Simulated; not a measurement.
# Co3Si4Ru: properties of a relaxed candidate, part 4 of 4

Aim: for this structure of Co3Si4Ru, compute bands, density of states and charges and fit an equation of state.

DFT PBE, scalar-relativistic, plane waves, PAW. The steps go on from the part before.

### 6 Changed: xc revpbe

The input, input.yaml:

```yaml
crystal:
  lattice:
    - [2.887019242, 0.0, 0.0]
    - [0.0, 2.887019242, 0.0]
    - [0.0, 0.0, 11.1470157613]
  atoms:
    - { symbol: Co, position: [0.0, 0.0, 0.7441890576], spin: -0.35 }
    - { symbol: Co, position: [0.0, 0.0, 0.2558109424], spin: -0.35 }
    - { symbol: Co, position: [0.0, 0.0, 0.5], spin: -0.58 }
    - { symbol: Si, position: [0.5, 0.5, 0.8647371301] }
    - { symbol: Si, position: [0.5, 0.5, 0.1352628699] }
    - { symbol: Si, position: [0.5, 0.5, 0.3777851342] }
    - { symbol: Si, position: [0.5, 0.5, 0.6222148658] }
    - { symbol: Ru, position: [0.0, 0.0, 0.0] }
basis:
  ecutwfc: 420
kpoints:
  mp_grid: { grid: [14, 14, 4] }
hamiltonian:
  xc: revpbe
scf:
  occupations: { method: gaussian, width: 0.1 }
output:
  forces: true
  eigenvalues: true
  stress: true
magnetization:
  spin_polarized: true
```

The run is started by

```
dft run input.yaml --threads 1 --pin off --max-ram 2560MiB --backend cpu --events-out ev --progress --plain --runs-dir out
```

Standard output:

```text
Warning: RAYON_NUM_THREADS=1 ignored (pool sized by the plan → 1); use --threads N
Engine: dft, aarch64-unknown-linux-gnu
Pseudopotentials: kind: paw
Pseudopotential: Co, paw, valence charge 17, recommended cutoff 420 eV (normal), Co.paw
Pseudopotential: Si, paw, valence charge 4, recommended cutoff 420 eV (normal), Si.paw
Pseudopotential: Ru, paw, valence charge 16, recommended cutoff 420 eV (normal), Ru.paw
Functional definition: revPBE
  parameter kappa = 1.245
  parameter beta = 0.06672455060314922
  exchange = pbe_x(kappa = kappa, mu = beta*pi^2/3)
  correlation = pbe_c(beta = beta)
Crystal: 8 atoms, lattice volume = 92.909 Å³
Basis set: ecut = 420 eV, 1801 PW (Γ), exchange–correlation on 40×40×150 points (8 copies of the dense FFT grid, shifted against one another)
Bands: 51, of which v1, the nominal top of the filled ones, is band 42 counted from 1 (41 counted from 0)
Symmetry: 16 space group operations
Space group: P4/mmm (ITA 123), of the structure as read, at distance tolerance 4.5e-5 Å
Magnetic group: BNS 123.339 (UNI 999), of the structure as read, at distance tolerance 4.5e-5 Å
k-points: 108 of 784
Non-local potential: Co, projectors of the file, l = 0: 3, l = 1: 2, l = 2: 3, l = 3: 1
Non-local potential: Si, projectors of the file, l = 0: 2, l = 1: 2, l = 2: 2
Non-local potential: Ru, projectors of the file, l = 0: 3, l = 1: 2, l = 2: 2, l = 3: 1
PAW form: soft (Blöchl's): semilocal exchange-correlation on the pseudo side does not see the compensation charge
PAW frozen core: Co, regenerated for the run's functional, and the local potential with it (the file was generated under x = pbe(κ = 0.804, μ = 0.2195149727645171), c = pbe(β = 0.06672455060314922))
PAW frozen core: Si, regenerated for the run's functional, and the local potential with it (the file was generated under x = pbe(κ = 0.804, μ = 0.2195149727645171), c = pbe(β = 0.06672455060314922))
PAW frozen core: Ru, regenerated for the run's functional, and the local potential with it (the file was generated under x = pbe(κ = 0.804, μ = 0.2195149727645171), c = pbe(β = 0.06672455060314922))
PAW one-centre angular grid: Co, 590 points (default); XC on 64 Gauss nodes
PAW one-centre angular grid: Si, 110 points (default); XC on 64 Gauss nodes
PAW one-centre angular grid: Ru, 590 points (default); XC on 64 Gauss nodes
Initial density: superposition of atomic densities (chi_scale 0.1, normalization cell)
Starting moments: Σ|m| = 1.28 μB on 3 of 8 sites
Initial wavefunctions: pseudopotential atomic-orbital guess
Functional: x = revpbe(κ = 1.245, μ = 0.2195149727645171), c = pbe(β = 0.06672455060314922)
SCF iter   1: F=—  HF=-23824.241550 eV  |F-HF|=—  |Δ(HF+E_count)|=         —  Δρ=7.54e-2 (↑7.54e-2 ↓3.83e-2)  dr2=6.07e0  dr2_m=1.63e0  M=-2.423 μB ∫|m|=2.581 μB  β_m=0.30  ethr=3.10e-3  ⟨swp⟩=8.7  Hψ=43957  notcnv=0
Mixer restart at iter 1: flushing history
preconditioner: auto → Kerker (q_TF=auto, 2.677 Å⁻¹)  [metal: Δε(μ)=0.004 eV  Ē_g=6.584 eV  σ=0.100 eV  W_gap=0.02  n_scr=28 (ndim 8)  ℏωp=27.5 eV  f_vac=0.000  D(μ)=4.43/eV (n_scr^D=38)]
spin=Collinear: Kerker preconditioning applied to the charge; magnetization (m = ρ↑ − ρ↓) channel mixes plain (no charge-response kernel on spin).
SCF iter   2: F=—  HF=-23823.701315 eV  |F-HF|=—  |Δ(HF+E_count)|=   5.40e-1  Δρ=3.89e-2 (↑3.06e-2 ↓3.89e-2)  dr2=1.98e0  dr2_m=6.94e-1  M=-2.320 μB ∫|m|=2.478 μB  β_m=0.42  ethr=3.10e-3  ⟨swp⟩=2.2  Hψ=17300  notcnv=0  defer=526
SCF iter   3: F=—  HF=-23826.628116 eV  |F-HF|=—  |Δ(HF+E_count)|=    2.93e0  Δρ=1.86e-2 (↑1.32e-2 ↓1.86e-2)  dr2=9.20e-1  dr2_m=9.60e-2  M=-2.175 μB ∫|m|=2.348 μB  β_m=0.60  ethr=2.39e-3  ⟨swp⟩=2.2  Hψ=16242  notcnv=0  defer=528
SCF iter   4: F=—  HF=-23827.940232 eV  |F-HF|=—  |Δ(HF+E_count)|=    1.31e0  Δρ=2.57e-2 (↑2.57e-2 ↓1.15e-2)  dr2=1.89e0  dr2_m=5.12e-2  M=-1.793 μB ∫|m|=1.978 μB  β_m=0.65  ethr=1.11e-3  ⟨swp⟩=2.0  Hψ=14129  notcnv=0  defer=555
SCF iter   5: F=—  HF=-23828.190996 eV  |F-HF|=—  |Δ(HF+E_count)|=   2.51e-1  Δρ=1.50e-2 (↑1.50e-2 ↓4.58e-3)  dr2=5.86e-1  dr2_m=4.26e-2  M=-1.689 μB ∫|m|=1.874 μB  β_m=0.83  ethr=1.11e-3  ⟨swp⟩=2.2  Hψ=15773  notcnv=0  defer=555
SCF iter   6: F=—  HF=-23828.176726 eV  |F-HF|=—  |Δ(HF+E_count)|=   1.43e-2  Δρ=3.79e-3 (↑3.79e-3 ↓3.35e-3)  dr2=6.49e-2  dr2_m=1.65e-3  M=-1.625 μB ∫|m|=1.796 μB  β_m=0.91  ethr=7.06e-4  ⟨swp⟩=2.3  Hψ=16867  notcnv=0  defer=552
SCF iter   7: F=—  HF=-23828.170203 eV  |F-HF|=—  |Δ(HF+E_count)|=   6.52e-3  Δρ=3.31e-3 (↑2.83e-3 ↓3.31e-3)  dr2=2.37e-2  dr2_m=1.26e-4  M=-1.642 μB ∫|m|=1.809 μB  β_m=0.71  ethr=7.82e-5  ⟨swp⟩=2.0  Hψ=21453  notcnv=0  defer=552
SCF iter   8: F=—  HF=-23828.167795 eV  |F-HF|=—  |Δ(HF+E_count)|=   2.41e-3  Δρ=1.81e-3 (↑1.81e-3 ↓1.07e-3)  dr2=4.10e-3  dr2_m=7.25e-4  M=-1.653 μB ∫|m|=1.820 μB  β_m=0.78  ethr=2.86e-5  ⟨swp⟩=2.0  Hψ=19855  notcnv=0  defer=552
SCF iter   9: F=—  HF=-23828.167900 eV  |F-HF|=—  |Δ(HF+E_count)|=   1.05e-4  Δρ=1.23e-3 (↑1.23e-3 ↓3.47e-4)  dr2=7.80e-4  dr2_m=4.74e-4  M=-1.680 μB ∫|m|=1.846 μB  β_m=0.89  ethr=4.94e-6  ⟨swp⟩=2.1  Hψ=13790  notcnv=0  defer=552
SCF iter  10: F=—  HF=-23828.168028 eV  |F-HF|=—  |Δ(HF+E_count)|=   1.28e-4  Δρ=1.30e-3 (↑1.30e-3 ↓2.13e-4)  dr2=1.10e-3  dr2_m=4.44e-4  M=-1.709 μB ∫|m|=1.877 μB  β_m=0.95  ethr=9.39e-7  ⟨swp⟩=2.0  Hψ=13493  notcnv=0  defer=551
SCF iter  11: F=—  HF=-23828.168126 eV  |F-HF|=—  |Δ(HF+E_count)|=   9.80e-5  Δρ=6.90e-4 (↑6.90e-4 ↓2.23e-4)  dr2=2.45e-4  dr2_m=1.68e-4  M=-1.728 μB ∫|m|=1.898 μB  β_m=0.97  ethr=9.39e-7  ⟨swp⟩=1.8  Hψ=13224  notcnv=0  defer=551
SCF iter  12: F=—  HF=-23828.168160 eV  |F-HF|=—  |Δ(HF+E_count)|=   3.42e-5  Δρ=8.08e-4 (↑8.08e-4 ↓1.54e-4)  dr2=7.41e-4  dr2_m=1.05e-4  M=-1.748 μB ∫|m|=1.920 μB  β_m=0.94  ethr=2.95e-7  ⟨swp⟩=2.0  Hψ=14767  notcnv=0  defer=550
SCF iter  13: F=—  HF=-23828.168183 eV  |F-HF|=—  |Δ(HF+E_count)|=   2.28e-5  Δρ=2.54e-4 (↑2.54e-4 ↓3.98e-5)  dr2=5.26e-5  dr2_m=1.46e-5  M=-1.766 μB ∫|m|=1.941 μB  β_m=0.97  ethr=2.95e-7  ⟨swp⟩=2.0  Hψ=16723  notcnv=0  defer=548
SCF iter  14: F=—  HF=-23828.168155 eV  |F-HF|=—  |Δ(HF+E_count)|=   2.81e-5  Δρ=2.64e-5 (↑2.23e-5 ↓2.64e-5)  dr2=1.84e-6  dr2_m=7.05e-8  M=-1.764 μB ∫|m|=1.939 μB  β_m=0.96  ethr=6.34e-8  ⟨swp⟩=2.0  Hψ=13751  notcnv=0  defer=548
SCF iter  15: F=—  HF=-23828.168155 eV  |F-HF|=—  |Δ(HF+E_count)|=   2.58e-8  Δρ=1.04e-5 (↑1.04e-5 ↓7.95e-6)  dr2=2.01e-7  dr2_m=2.28e-9  M=-1.762 μB ∫|m|=1.936 μB  β_m=0.98  ethr=2.22e-9  ⟨swp⟩=2.0  Hψ=19807  notcnv=0  defer=548
SCF iter  16: F=—  HF=-23828.168155 eV  |F-HF|=—  |Δ(HF+E_count)|=   2.89e-9  Δρ=4.53e-6 (↑4.53e-6 ↓2.34e-6)  dr2=3.17e-8  dr2_m=4.30e-9  M=-1.762 μB ∫|m|=1.936 μB  β_m=0.99  ethr=2.42e-10  ⟨swp⟩=2.0  Hψ=13879  notcnv=0  defer=548
SCF iter  17: F=-23828.168155 eV  HF=-23828.168155 eV  |F-HF|=4.18e-8  |Δ(HF+E_count)|=   2.91e-9  Δρ=4.71e-6 (↑4.71e-6 ↓1.63e-6)  dr2=4.34e-8  dr2_m=2.17e-9  M=-1.762 μB ∫|m|=1.936 μB  ethr=3.82e-11  ⟨swp⟩=9.2  Hψ=41349  notcnv=0
SCF 1 converged in 17 iterations: F = -23828.168155 eV  dr2 = 4.34e-8
SCF converged after 17 iterations
Magnetization: -1.7625 μB (40.6188 up, 42.3812 down)
Absolute magnetization: 1.9373 μB (∫|ρ↑−ρ↓|, with the PAW one-centre terms)
Spin contamination: 0.0460 ħ² per cell (⟨S²⟩ above its minimum at these occupations)
Per-site moments (μB) at R_I (Å): [(-0.5582594679376245, 1.008147595863822), (-0.5582594679376242, 1.008147595863822), (-0.6751507256820729, 1.0123817251083451), (-0.002728639922637303, 1.008147595863822), (-0.002728639922637339, 1.008147595863822), (-0.00472669408930954, 1.011767852989736), (-0.004726694089309637, 1.0117678529897363), (-0.018259989114816137, 1.0468753108538105)]
Free energy (F): -23828.168155 eV
Harris-Foulkes:  -23828.168155 eV  (|F-HF|=4.18e-8)
Internal energy: -23828.132373 eV  (E = F + TS)
E sigma→0 (E₀):  -23828.150264 eV
Entropy (-TS):   -0.035782 eV (-4.473 meV/atom)
Fermi energy:    17.315486 eV
--- Per-component energies (eV) ---
  E_band       = -801.093901
  E_kinetic    = 2062.237626
  E_local      = -12442.116965  (includes V_loc(G=0)·N_el)
  E_nonlocal   = 1807.665332
  E_hartree    = 5267.014853
  E_xc         = -897.877158
  E_vxc        = -1053.811225  (∫ρ·V_xc dr)
  E_paw        = -10088.462683  (= ΣΔE_a)
  E_vpaw       = -1709.079916  (= ΣTr[D̂ρ^β])
  E_aug_tail   = -0.000035  (compensation charges beyond the density's cutoff)
  E_ewald      = -9536.346532
  E_core_change = -0.246811  (= ΣΔE_core)
  E_smearing   = -0.035782  (= −TS)
  E_closure    = 0.000000  (closes the sum)
  Σ components = -23828.168155   (vs F -23828.168155, Δ=0.00e0)
--- Forces (eV/Å), atoms counted from 1 ---
  atom   1  Co     0.00000000     0.00000000    -0.03795414
  atom   2  Co    -0.00000000     0.00000000     0.03795414
  atom   3  Co     0.00000000     0.00000000     0.00000000
  atom   4  Si    -0.00000000     0.00000000     0.05558911
  atom   5  Si     0.00000000     0.00000000    -0.05558911
  atom   6  Si    -0.00000000     0.00000000     0.00604701
  atom   7  Si     0.00000000     0.00000000    -0.00604701
  atom   8  Ru    -0.00000000     0.00000000     0.00000000
  max |Σ_I F_I| component: 5.20e-18 eV/Å
--- Stress (GPa, compression-positive) ---
       -2.980664      -0.000000       0.000000
       -0.000000      -2.980664       0.000000
        0.000000       0.000000      -2.283896
  P = ⅓ Tr σ = -2.7484 GPa (-27.484 kbar)
--- Band table (eV; the first three rows and the last of 216) ---
  k-point 0 ↑: bands = ["-77.5774", "-77.5772", "-77.5494", "-55.5589", "-40.8481", "-40.8404", "-40.8404", "-40.8402", "-40.8402", "-40.8341", "-40.8149", "-40.8149", "-40.7870", "-25.6678", "-25.4633", "-25.4633", "3.6189", "4.7206", "5.0528", "7.6970", "8.9948", "12.1277", "12.6451", "12.8577", "13.8638", "14.1699", "14.4106", "14.5979", "14.5979", "14.8255", "15.2596", "15.2596", "15.4073", "15.4073", "16.1004", "16.1680", "16.2424", "16.3096", "16.3096", "16.7978", "17.6562", "17.8201", "18.3135", "19.6564", "19.6564", "20.9532", "21.6083", "21.6083", "21.7983", "21.7983", "23.5173"]
  k-point 1 ↑: bands = ["-77.5774", "-77.5772", "-77.5494", "-55.5589", "-40.8481", "-40.8404", "-40.8404", "-40.8402", "-40.8402", "-40.8342", "-40.8149", "-40.8149", "-40.7870", "-25.6678", "-25.4633", "-25.4633", "3.6857", "4.3538", "5.5588", "7.1561", "9.6026", "11.5878", "12.6456", "13.0408", "13.9191", "14.1459", "14.4523", "14.6246", "14.6246", "14.8070", "15.0798", "15.0798", "15.6453", "15.6453", "16.1028", "16.1630", "16.2082", "16.2082", "16.2451", "16.7977", "17.6289", "17.8402", "18.5952", "19.8171", "19.8171", "20.5548", "20.9323", "20.9323", "22.5796", "22.5796", "23.5341"]
  k-point 2 ↑: bands = ["-77.5774", "-77.5772", "-77.5494", "-55.5589", "-40.8480", "-40.8404", "-40.8404", "-40.8402", "-40.8402", "-40.8342", "-40.8149", "-40.8149", "-40.7870", "-25.6678", "-25.4633", "-25.4633", "3.8053", "4.0932", "6.2107", "6.4358", "10.4880", "10.7409", "12.6460", "13.1303", "13.9715", "14.1264", "14.4928", "14.6605", "14.6605", "14.7852", "14.9721", "14.9721", "15.9298", "15.9298", "15.9793", "15.9793", "16.1056", "16.1579", "16.2475", "16.7976", "17.6352", "17.8223", "19.0434", "20.0109", "20.1492", "20.1492", "20.4097", "20.4097", "23.5140", "23.5140", "23.5473"]
  k-point 107 ↓: bands = ["-78.3505", "-78.2364", "-78.2364", "-55.5247", "-41.6216", "-41.6201", "-41.6201", "-41.5184", "-41.5184", "-41.5183", "-41.5183", "-41.4885", "-41.4841", "-25.7355", "-25.7355", "-25.6261", "8.6000", "9.0292", "10.4322", "10.8126", "10.9015", "10.9015", "11.7874", "11.7874", "11.9685", "11.9685", "12.4063", "12.4063", "13.4531", "13.5898", "15.4610", "15.4610", "15.6715", "15.6715", "15.6897", "15.7638", "15.9589", "16.0862", "16.2054", "16.2092", "16.2857", "17.7185", "17.7185", "18.0882", "18.2074", "18.2074", "18.2369", "18.4808", "18.6463", "18.6684", "19.0580"]
```

It took 1.8 min on 1 thread of Arm Neoverse V2, shared host; peak memory 0.92 GiB.

```csv
run,ending,energy change,pressure (GPa),gap (eV),abs. moment (μB),force (eV/Å),cycles,time
step 5,converged,-,-5.6,0.00,1.71,0.01,-,7.2 min
variant,converged,not comparable,-2.7,0.00,1.94,0.06,17,1.8 min
```

After a change of functional the difference of the totals has no physical meaning; the pressure goes from -5.6 to -2.7 GPa, the absolute moment goes from 1.71 to 1.94 μB and the largest force goes from 0.01 to 0.06 eV/Å. At this fixed cell a higher pressure means that this functional prefers a larger volume than the reference.

### 7 Results

What follows sums up all 4 parts.

| quantity | value |
| --- | --- |
| gap | none (metal) |
| states at the Fermi level | 5.92 per eV per cell |
| Bader charges | Co -0.38 to -0.37, Si +0.37 to +0.56, Ru -0.73 e |

What this shows: There is no gap at this level. Of the projected weight within 0.25 eV of the Fermi level, the largest part is Co 3d (71 %). Charge transfer between the atoms is moderate (Bader charges up to 0.7 e). Other magnetic orders were not searched.
